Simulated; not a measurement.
**BGeH3 (triplet): one geometry, many settings**

What do other methods and options give for BGeH3 (triplet) at this geometry, and how long do they take?

Method: the settings change from run to run; program: unnamed code, Gaussian basis.

25 further runs of the same task are left out: 2 for a known fault of the program, 7 that didn't finish, 16 set aside as unsound or not needed.

## (1) The system

The geometry is a PBE0/def2-TZVP stationary point (not a proven minimum). No spin-orbit coupling is included. The filled d shell of Ge may be among the frozen orbitals whatever the setting's name suggests; the logs give the count.

5 atoms, charge 0, spin multiplicity 3.

Atoms are counted from 1 here; the program's logs count them from 0.

Bond lengths: Ge1–B2 1.947 Å, Ge1–H3 1.543 Å, Ge1–H4 1.534 Å, B2–H5 1.189 Å. Angles: B2–Ge1–H3 128.4°, B2–Ge1–H4 122.3°, H3–Ge1–H4 109.4°, Ge1–B2–H5 134.1°.

## (2) BCCD on ROHF/6-31G

in.yaml

```yaml
crystal:
  periodic: [false, false, false]
  atoms:
    - {symbol: Ge, position_ang: [0.000000, 0.015295, 0.254755]}
    - {symbol: B, position_ang: [0.000000, -0.169422, -1.683611]}
    - {symbol: H, position_ang: [0.000000, 1.310352, 1.093730]}
    - {symbol: H, position_ang: [0.000000, -1.198297, 1.192594]}
    - {symbol: H, position_ang: [0.000000, 0.602851, -2.587791]}
basis:
  gaussian: {orbitals: 6-31G}
magnetization: {spin_polarized: false, initial_magnetization: 2}
correlation: {method: bccd, electrons: outside_noble_gas}
accuracy: high
```

Run with:

```sh
$ dft run in.yaml --threads 1 --pin off --events-out ev --progress --plain --max-ram 2393MiB
```

The log of the run (excerpt; [...] marks lines left out):

```text
Functional definition: HF
  name "HF"
  cite "Fock, Z. Phys. 61, 126 (1930) doi:10.1007/BF01340294"
  parent pbe
[...]
850 factors; integrals over basis functions are off by at most 4.6e-9 eV
[...]
mean field -57179.95873448 eV, -2101.3247255242 hartree, gradient 2.3e-8 eV, S^2 2.000000; 1 other end points of the search recorded, 0 dependent functions left out
[...]
determinant -57179.95873448 eV, -2101.3247255242 hartree, with singles and doubles -57183.04530689 eV, -2101.4381549680 hartree
determinant -57177.61938638 eV, -2101.2387560671 hartree, with singles and doubles -57180.74486550 eV, -2101.3536153061 hartree
15 core orbitals not correlated: weight in the atoms' cores, before any rotation towards them, 0.998 or more for the frozen orbitals, at most 0.001 for the correlated occupied ones
reference -57179.95873448 eV, -2101.3247255242 hartree; 6, 4 occupied and 23, 25 virtual orbitals, 850 factors
second order -2.29017679 eV of doubles, -0.03466392 eV of singles
cycle   1  -3.08739606 eV  change   -9.3e-2 eV  update   1.6e-2
[...]
cycle  21  -3.09105062 eV  change   2.3e-11 eV  update  4.9e-10
Total energy: -57183.04978510 eV, -2101.4383195392 hartree
```

Wall time 2 s (1 thread of Arm Neoverse V2, shared host).

From the report: correlation -3.0911 eV; largest double amplitude 0.03.

## (3) HF/cc-pVDZ

in.yaml: that of step 2 with these lines changed.

```diff
@@ -9,5 +9,5 @@
 basis:
-  gaussian: {orbitals: 6-31G}
-magnetization: {spin_polarized: false, initial_magnetization: 2}
-correlation: {method: bccd, electrons: outside_noble_gas}
-accuracy: high
+  gaussian: {orbitals: cc-pVDZ}
+magnetization: {spin_polarized: true, initial_magnetization: 2}
+hamiltonian: {xc: hf}
+output: {forces: true, orbitals: {seedname: orbitals}}
```

The command is unchanged.

The log of the run (excerpt; [...] marks lines left out):

```text
Functional definition: HF
  name "HF"
  cite "Fock, Z. Phys. 61, 126 (1930) doi:10.1007/BF01340294"
  parent pbe
[...]
590 factors; integrals over basis functions are off by at most 1.1e-3 eV
[...]
mean field -57188.97479559 eV, -2101.6560596586 hartree, gradient 2.4e-5 eV, S^2 2.012158; 0 other end points of the search recorded, 0 dependent functions left out
[...]
reference -57188.97479559 eV, -2101.6560596586 hartree; 21, 19 occupied and 35, 37 virtual orbitals, 590 factors
Total energy: -57188.97479559 eV, -2101.6560596586 hartree
Atom 0 at     0.000000     0.015295     0.254755 Å, force     0.000000     0.115295     0.672387 eV/Å
Atom 1 at     0.000000    -0.169422    -1.683611 Å, force     0.000000    -0.144257    -0.416455 eV/Å
Atom 2 at     0.000000     1.310352     1.093730 Å, force    -0.000000    -0.102641    -0.138714 eV/Å
Atom 3 at     0.000000    -1.198297     1.192594 Å, force    -0.000000     0.041706    -0.082545 eV/Å
Atom 4 at     0.000000     0.602851    -2.587791 Å, force    -0.000000     0.089896    -0.034672 eV/Å
Dipole moment:     0.000000     0.085830     0.187509 e Å
```

Run time: 0.84 s. Hardware: 1 thread of Arm Neoverse V2, shared host.

From the report: ⟨S²⟩ of the determinant 2.012 (pure triplet: 2.00).

## (4) CASSCF(4,5)/cc-pVDZ

in.yaml: that of step 3 with these lines changed.

```diff
@@ -10,4 +10,3 @@
   gaussian: {orbitals: cc-pVDZ}
-magnetization: {spin_polarized: true, initial_magnetization: 2}
-hamiltonian: {xc: hf}
-output: {forces: true, orbitals: {seedname: orbitals}}
+magnetization: {spin_polarized: false, initial_magnetization: 2}
+correlation: {active_space: {window: {electrons: 4, orbitals: 5}}}
```

The command is unchanged.

The log of the run:

```text
Functional definition: HF
  name "HF"
  cite "Fock, Z. Phys. 61, 126 (1930) doi:10.1007/BF01340294"
  parent pbe
  exchange = exact_x
  correlation = 0
590 factors; integrals over basis functions are off by at most 1.1e-3 eV
mean field evaluation 1: about -57187.7125 eV, gradient 1.1e1 eV
mean field evaluation 2: about -57187.7350 eV, gradient 1.1e1 eV
mean field evaluation 4: about -57188.8602 eV, gradient 1.5e0 eV
mean field evaluation 8: about -57188.8800 eV, gradient 6.0e-2 eV
mean field -57188.88006867 eV, -2101.6525785084 hartree, gradient 4.0e-6 eV, S^2 2.000000; 0 other end points of the search recorded, 0 dependent functions left out
reference -57188.88006867 eV, -2101.6525785084 hartree; 21, 19 occupied and 35, 37 virtual orbitals, 590 factors
state -57189.42556590 eV, -2101.6726251618 hartree
Total energy: -57189.42556590 eV, -2101.6726251618 hartree
```

Run time: 3 s. Hardware: 1 thread of Arm Neoverse V2, shared host.

From the report: 100 determinants; active occupations 1.97, 1.00, 1.00, 0.02, 0.01.

## (5) CCSD on UHF/cc-pVDZ

in.yaml: that of step 4 with these lines changed.

```diff
@@ -10,3 +10,4 @@
   gaussian: {orbitals: cc-pVDZ}
-magnetization: {spin_polarized: false, initial_magnetization: 2}
-correlation: {active_space: {window: {electrons: 4, orbitals: 5}}}
+magnetization: {spin_polarized: true, initial_magnetization: 2}
+correlation: {method: ccsd, electrons: valence}
+output: {forces: true}
```

Launched as before.

The log of the run (excerpt; [...] marks lines left out):

```text
Functional definition: HF
  name "HF"
  cite "Fock, Z. Phys. 61, 126 (1930) doi:10.1007/BF01340294"
  parent pbe
[...]
590 factors; integrals over basis functions are off by at most 1.1e-3 eV
[...]
mean field -57188.97479559 eV, -2101.6560596586 hartree, gradient 4.2e-6 eV, S^2 2.012158; 1 other end points of the search recorded, 0 dependent functions left out
determinant -57188.97479559 eV, -2101.6560596586 hartree, with singles and doubles -57194.43344381 eV, -2101.8566612807 hartree
determinant -57186.70094964 eV, -2101.5724973613 hartree, with singles and doubles -57192.12495709 eV, -2101.7718259586 hartree
10 core orbitals not correlated: weight in the atoms' cores, before any rotation towards them, 1.000 or more for the frozen orbitals, at most 0.000 for the correlated occupied ones
reference -57188.97479559 eV, -2101.6560596586 hartree; 11, 9 occupied and 35, 37 virtual orbitals, 590 factors
second order -4.49656931 eV of doubles, -0.00000000 eV of singles
cycle   1  -5.45855571 eV  change    9.3e-5 eV  update   6.1e-4
[...]
cycle   8  -5.45857277 eV  change    1.3e-6 eV  update   7.5e-7
[...]
Total energy: -57194.43336836 eV, -2101.8566585078 hartree
Atom 0 at     0.000000     0.015295     0.254755 Å, force    -0.000000     0.055871     0.478542 eV/Å
Atom 1 at     0.000000    -0.169422    -1.683611 Å, force     0.000000    -0.283410    -0.181960 eV/Å
Atom 2 at     0.000000     1.310352     1.093730 Å, force    -0.000000     0.011549    -0.015023 eV/Å
Atom 3 at     0.000000    -1.198297     1.192594 Å, force    -0.000000    -0.026274     0.001649 eV/Å
Atom 4 at     0.000000     0.602851    -2.587791 Å, force    -0.000000     0.242264    -0.283207 eV/Å
Dipole moment:     0.000000     0.091056     0.239379 e Å
```

Wall time 7 s (1 thread of Arm Neoverse V2, shared host).

From the report: ⟨S²⟩ of the determinant 2.012 (pure triplet: 2.00); correlation -5.4586 eV; T1 0.012; largest double amplitude 0.03.

## (6) CCSDT(Q) on ROHF/STO-3G

in.yaml: that of step 5 with these lines changed.

```diff
@@ -9,5 +9,5 @@
 basis:
-  gaussian: {orbitals: cc-pVDZ}
-magnetization: {spin_polarized: true, initial_magnetization: 2}
-correlation: {method: ccsd, electrons: valence}
-output: {forces: true}
+  gaussian: {orbitals: STO-3G}
+magnetization: {spin_polarized: false, initial_magnetization: 2}
+correlation: {method: ccsdt_q, electrons: all}
+scf: {omitted_lower_state_checks: [cluster_reference]}
```

Same command.

The log of the run (excerpt; [...] marks lines left out):

```text
Functional definition: HF
  name "HF"
  cite "Fock, Z. Phys. 61, 126 (1930) doi:10.1007/BF01340294"
  parent pbe
[...]
358 factors; integrals over basis functions are off by at most 3.6e-8 eV
[...]
mean field -56537.91502527 eV, -2077.7300544036 hartree, gradient 6.0e-6 eV, S^2 2.000000; 0 other end points of the search recorded, 0 dependent functions left out
reference -56537.91502527 eV, -2077.7300544036 hartree; 21, 19 occupied and 5, 7 virtual orbitals, 358 factors
second order -1.57403386 eV of doubles, -0.02865052 eV of singles
cycle   1  -2.05066201 eV  change   -4.5e-1 eV  update   6.8e-2
[...]
cycle  17  -2.40559526 eV  change   -5.1e-7 eV  update   3.4e-6
perturbative correction -0.00077730 eV, -0.0000285653 hartree
Total energy: -56540.32139784 eV, -2077.8184869643 hartree
Checks for a lower state left out: cluster_reference
```

Wall time 18 s (1 thread of Arm Neoverse V2, shared host); peak memory 0.92 GiB.

From the report: correlation -2.4064 eV; T1 0.010; largest double amplitude 0.05.

## (7) The runs in one table

Where basis and cores are those of an earlier UCCSDT(Q)/cc-pVDZ run (-57194.0593 eV), and the state is the same kind, the miss against it is given.

```csv
level,correlated,functions,energy (eV),from UCCSDT(Q) (meV),time
BCCD on ROHF/6-31G,outside noble gas,44,-57183.0498,,2 s
HF/cc-pVDZ,,56,-57188.9748,5084.5,0.84 s
"CASSCF(4,5)/cc-pVDZ",,56,-57189.4256,4633.7,3 s
CCSD on UHF/cc-pVDZ,valence,56,-57194.4334,,7 s
CCSDT(Q) on ROHF/STO-3G,all,26,-56540.3214,,18 s
```

## (8) Summary of results

| quantity | value |
| --- | --- |
| runs | 5 |
| quickest | HF/cc-pVDZ, 0.84 s |
| slowest | CCSDT(Q) on ROHF/STO-3G, 18 s |

**Reading.** Total energies in different bases, with other cores or another treatment of relativity can't be set against each other. CCSDT(Q) on ROHF/STO-3G took 21 times as long as HF/cc-pVDZ; the jobs differ in more than the method. Hartree-Fock, CASSCF and CASCI lack dynamic correlation by design.
